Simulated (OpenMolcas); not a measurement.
# At⁵⁺: CASSCF and CASPT2 terms and fine-structure levels, part 3 of 3

Wanted: the level scheme of At⁵⁺ from active-space wave functions, then second-order correlation under several settings.

OpenMolcas 26.06; ANO-RCC-VQZP, DKH2, active space 2 electrons in 8 orbitals (6s 6p 7s 7p), orbitals: per spin and parity. The steps go on from the part before.

### 10 CASPT2: IPEA 0.5, imaginary shift 0.1 (closed shells correlated: 5d)

a.inp reads:

```
>>> COPY JOB001 $Project.JobIph
&CASPT2
Multistate=3 1 2 3
Frozen=15 19
IPEA=0.5
Imaginary=0.1
MaxIter=60
WThr=0.0 0.3 0.05
PrWF=0.5
NoMix
>>> COPY JOB002 $Project.JobIph
&CASPT2
Multistate=7 1 2 3 4 5 6 7
Frozen=15 19
IPEA=0.5
Imaginary=0.1
MaxIter=60
WThr=0.0 0.3 0.05
PrWF=0.5
NoMix
>>> COPY JOB003 $Project.JobIph
&CASPT2
Multistate=3 1 2 3
Frozen=15 19
IPEA=0.5
Imaginary=0.1
MaxIter=60
WThr=0.0 0.3 0.05
PrWF=0.5
NoMix
>>> COPY JOB004 $Project.JobIph
&CASPT2
Multistate=3 1 2 3
Frozen=15 19
IPEA=0.5
Imaginary=0.1
MaxIter=60
WThr=0.0 0.3 0.05
PrWF=0.5
NoMix
```

Output:

```text
Orbital specifications:
      -----------------------

      Symmetry species                           1   2
                                                ag  au
      Frozen orbitals                           15  19
      Inactive orbitals                          5   0
      Active orbitals                            2   6
      Secondary orbitals                        44  27
      Deleted orbitals                           0   0
      Number of basis functions                 66  52
Type of calculation                        MS-CASPT2
      Fock operator                              state-specific
      IPEA shift                                 0.50
      Real shift                                 0.00
      Imaginary shift                            0.10
      The input orbitals will be transformed to quasi-canonical
Reference energy:      -22839.2256371841
      E2 (Non-variational):      -0.4107333006
      Shift correction:          -0.0001205339
      E2 (Variational):          -0.4108538345
      Total energy:          -22839.6364910186
      Residual norm:              0.0000001570
      Reference weight:           0.94203
      Contributions to the CASPT2 correlation energy
      Active & Virtual Only:         -0.0046382317
      One Inactive Excited:          -0.1011733992
      Two Inactive Excited:          -0.3049216696
Reference energy:      -22839.2256371841
      E2 (Non-variational):      -0.4106035203
      Shift correction:          -0.0001195423
      E2 (Variational):          -0.4107230626
      Total energy:          -22839.6363602467
      Residual norm:              0.0000009990
      Reference weight:           0.94215
      Contributions to the CASPT2 correlation energy
      Active & Virtual Only:         -0.0045084719
      One Inactive Excited:          -0.1011733881
      Two Inactive Excited:          -0.3049216603
::    CASPT2 Root  1     Total energy: -22839.63649102
::    CASPT2 Root  2     Total energy: -22839.63636025
::    CASPT2 Root  3     Total energy: -22839.63649118
::    MS-CASPT2 Root  1     Total energy: -22839.63649118
::    MS-CASPT2 Root  2     Total energy: -22839.63649102
::    MS-CASPT2 Root  3     Total energy: -22839.63636025
Orbital specifications:
      -----------------------

      Symmetry species                           1   2
                                                ag  au
      Frozen orbitals                           15  19
      Inactive orbitals                          5   0
      Active orbitals                            2   6
      Secondary orbitals                        44  27
      Deleted orbitals                           0   0
      Number of basis functions                 66  52
Type of calculation                        MS-CASPT2
      Fock operator                              state-specific
      IPEA shift                                 0.50
      Real shift                                 0.00
      Imaginary shift                            0.10
      The input orbitals will be transformed to quasi-canonical
Reference energy:      -22840.3950210454
      E2 (Non-variational):      -0.4217876467
      Shift correction:          -0.0000945046
      E2 (Variational):          -0.4218821513
      Total energy:          -22840.8169031968
      Residual norm:              0.0000001387
      Reference weight:           0.94497
      Contributions to the CASPT2 correlation energy
      Active & Virtual Only:         -0.0029223273
      One Inactive Excited:          -0.1149506998
      Two Inactive Excited:          -0.3039146197
Reference energy:      -22839.1697996031
      E2 (Non-variational):      -0.4581545938
      Shift correction:          -0.0018493250
      E2 (Variational):          -0.4600039189
      Total energy:          -22839.6298035220
      Residual norm:              0.0000001681
      Reference weight:           0.87613
      Contributions to the CASPT2 correlation energy
      Active & Virtual Only:         -0.0505503119
      One Inactive Excited:          -0.1027116855
      Two Inactive Excited:          -0.3048925963
::    CASPT2 Root  1     Total energy: -22840.81690320
::    CASPT2 Root  2     Total energy: -22839.62980352
::    CASPT2 Root  3     Total energy: -22839.62964366
::    CASPT2 Root  4     Total energy: -22839.63144785
::    CASPT2 Root  5     Total energy: -22839.62935242
::    CASPT2 Root  6     Total energy: -22839.62935242
::    CASPT2 Root  7     Total energy: -22839.52393864
::    MS-CASPT2 Root  1     Total energy: -22840.82008329
::    MS-CASPT2 Root  2     Total energy: -22839.63144785
::    MS-CASPT2 Root  3     Total energy: -22839.62982151
::    MS-CASPT2 Root  4     Total energy: -22839.62964366
::    MS-CASPT2 Root  5     Total energy: -22839.62935242
::    MS-CASPT2 Root  6     Total energy: -22839.62935242
::    MS-CASPT2 Root  7     Total energy: -22839.52074057
Orbital specifications:
      -----------------------

      Symmetry species                           1   2
                                                ag  au
      Frozen orbitals                           15  19
      Inactive orbitals                          5   0
      Active orbitals                            2   6
      Secondary orbitals                        44  27
      Deleted orbitals                           0   0
      Number of basis functions                 66  52
Type of calculation                        MS-CASPT2
      Fock operator                              state-specific
      IPEA shift                                 0.50
      Real shift                                 0.00
      Imaginary shift                            0.10
      The input orbitals will be transformed to quasi-canonical
Reference energy:      -22839.8790839699
      E2 (Non-variational):      -0.3959872458
      Shift correction:          -0.0000936834
      E2 (Variational):          -0.3960809292
      Total energy:          -22840.2751648991
      Residual norm:              0.0000006756
      Reference weight:           0.94830
      Contributions to the CASPT2 correlation energy
      Active & Virtual Only:         -0.0037150807
      One Inactive Excited:          -0.0881749538
      Two Inactive Excited:          -0.3040972113
Reference energy:      -22839.8790839671
      E2 (Non-variational):      -0.3959872449
      Shift correction:          -0.0000936834
      E2 (Variational):          -0.3960809283
      Total energy:          -22840.2751648954
      Residual norm:              0.0000006756
      Reference weight:           0.94830
      Contributions to the CASPT2 correlation energy
      Active & Virtual Only:         -0.0037150799
      One Inactive Excited:          -0.0881749537
      Two Inactive Excited:          -0.3040972113
::    CASPT2 Root  1     Total energy: -22840.27516490
::    CASPT2 Root  2     Total energy: -22840.27516490
::    CASPT2 Root  3     Total energy: -22840.27516490
::    MS-CASPT2 Root  1     Total energy: -22840.27516490
::    MS-CASPT2 Root  2     Total energy: -22840.27516490
::    MS-CASPT2 Root  3     Total energy: -22840.27516490
Orbital specifications:
      -----------------------

      Symmetry species                           1   2
                                                ag  au
      Frozen orbitals                           15  19
      Inactive orbitals                          5   0
      Active orbitals                            2   6
      Secondary orbitals                        44  27
      Deleted orbitals                           0   0
      Number of basis functions                 66  52
Type of calculation                        MS-CASPT2
      Fock operator                              state-specific
      IPEA shift                                 0.50
      Real shift                                 0.00
      Imaginary shift                            0.10
      The input orbitals will be transformed to quasi-canonical
Reference energy:      -22839.6888845876
      E2 (Non-variational):      -0.4689550578
      Shift correction:          -0.0001973991
      E2 (Variational):          -0.4691524569
      Total energy:          -22840.1580370444
      Residual norm:              0.0000003864
      Reference weight:           0.92595
      Contributions to the CASPT2 correlation energy
      Active & Virtual Only:         -0.0255269593
      One Inactive Excited:          -0.1393529752
      Two Inactive Excited:          -0.3040751233
Reference energy:      -22839.6888845848
      E2 (Non-variational):      -0.4689550592
      Shift correction:          -0.0001973991
      E2 (Variational):          -0.4691524583
      Total energy:          -22840.1580370431
      Residual norm:              0.0000003864
      Reference weight:           0.92595
      Contributions to the CASPT2 correlation energy
      Active & Virtual Only:         -0.0255269609
      One Inactive Excited:          -0.1393529750
      Two Inactive Excited:          -0.3040751233
::    CASPT2 Root  1     Total energy: -22840.15803704
::    CASPT2 Root  2     Total energy: -22840.15803704
::    CASPT2 Root  3     Total energy: -22840.15803704
::    MS-CASPT2 Root  1     Total energy: -22840.15803704
::    MS-CASPT2 Root  2     Total energy: -22840.15803704
::    MS-CASPT2 Root  3     Total energy: -22840.15803704
```

This run: 11 s of run time, 1 thread, shared host.

SS-CASPT2: lowest energy less the reference's lowest, -0.4219 hartree; reference weights 0.870 to 0.948. These are the single-state energies of the run (the lines without MS-).

Fine-structure levels, from the RASSI matrix with the averaged CASPT2 term energies on its diagonal:

| Configuration | Term | J | E (eV) | g | Leading % |
| --- | --- | --- | --- | --- | --- |
| 6s2 | 1S | 0 | 0.0000 |  | 100 |
| 6s 6p | 3P* | 0 | 11.973 |  | 100 |
| 6s 6p | 3P* | 1 | 12.715 | 1.446 | 89 |
| 6s 6p | 3P* | 2 | 16.144 | 1.501 | 100 |
| 6s 6p | 1P* | 1 | 18.589 | 1.055 | 89 |
| 6p2 | 3P | 0 | 28.056 |  | 83 |
| 6p2 | 3P | 1 | 30.798 | 1.501 | 100 |
| 6p2 | 1D | 2 | 30.900 | 1.178 | 65 |

### 11 Levels by method

A. CASSCF
B. SS-CASPT2, IPEA 0.25, imaginary shift 0.1 (closed shells correlated: 5d)
C. SS-CASPT2, IPEA 0.5, imaginary shift 0.1 (closed shells correlated: 5d)

Energies in eV above each method's lowest level.

| level | A | B | C |
| --- | --- | --- | --- |
| 6s2 1S0 | 0.0000 | 0.0000 | 0.0000 |
| 6s 6p 3P* 0 | 11.2710 | 11.959 | 11.973 |
| 6s 6p 3P* 1 | 12.1808 | 12.696 | 12.715 |
| 6s 6p 3P* 2 | 15.4425 | 16.131 | 16.144 |
| 6s 6p 1P* 1 | 19.7083 | 18.528 | 18.589 |
| 6p2 3P0 | 27.9025 | 28.012 | 28.056 |
| 6p2 3P1 | 30.4970 | 30.755 | 30.798 |

### 12 What came out

What follows sums up all 3 parts.

| quantity | value |
| --- | --- |
| method | SS-CASPT2, IPEA 0.25, imaginary shift 0.1 (closed shells correlated: 5d) |
| lowest level | 6s2 1S0, 100 % of that term |
| ground level listed by NIST | 1S0 |
| first excited level | 6s 6p 3P* 0 at 11.959 eV |
| spin-orbit lowering of the lowest level | 0.0125 eV |
| strongest of the lines computed, by gA, at CASSCF energies | 6s 6p 1P* 1 → 6s2 1S0, 62.91 nm, A = 1.51e+10 s⁻¹ |

What each method costs and misses:

| method | time of its own steps | time with the reference | mean absolute difference from method B (cm-1) |
| --- | --- | --- | --- |
| A. CASSCF | 35 s | 35 s | 4000 |
| B. SS-CASPT2, IPEA 0.25, imaginary shift 0.1, +5d | 12 s | 47 s | 0 |
| C. SS-CASPT2, IPEA 0.5, imaginary shift 0.1, +5d | 11 s | 46 s | 230 |

Times are of one thread on a shared host.

What this shows: Only the configurations of the active space and the roots asked for are present. Not all states of the active space went into the spin-orbit step. CASPT2 does not keep the components of a term degenerate, and the means are used. Reference weights range from 0.86 to 0.95, which points to intruder states or a small active space for some roots. The levels of the extra active shells were not computed. No d shell is active. Spin-orbit splittings of 6p shells come out too small at this level. Only valence configurations of the active space appear, up to the ionisation limit; * or ° marks odd parity.

Timing: 3 timed runs behind this took 11 to 35 s of wall time each, on one thread (processor not recorded).
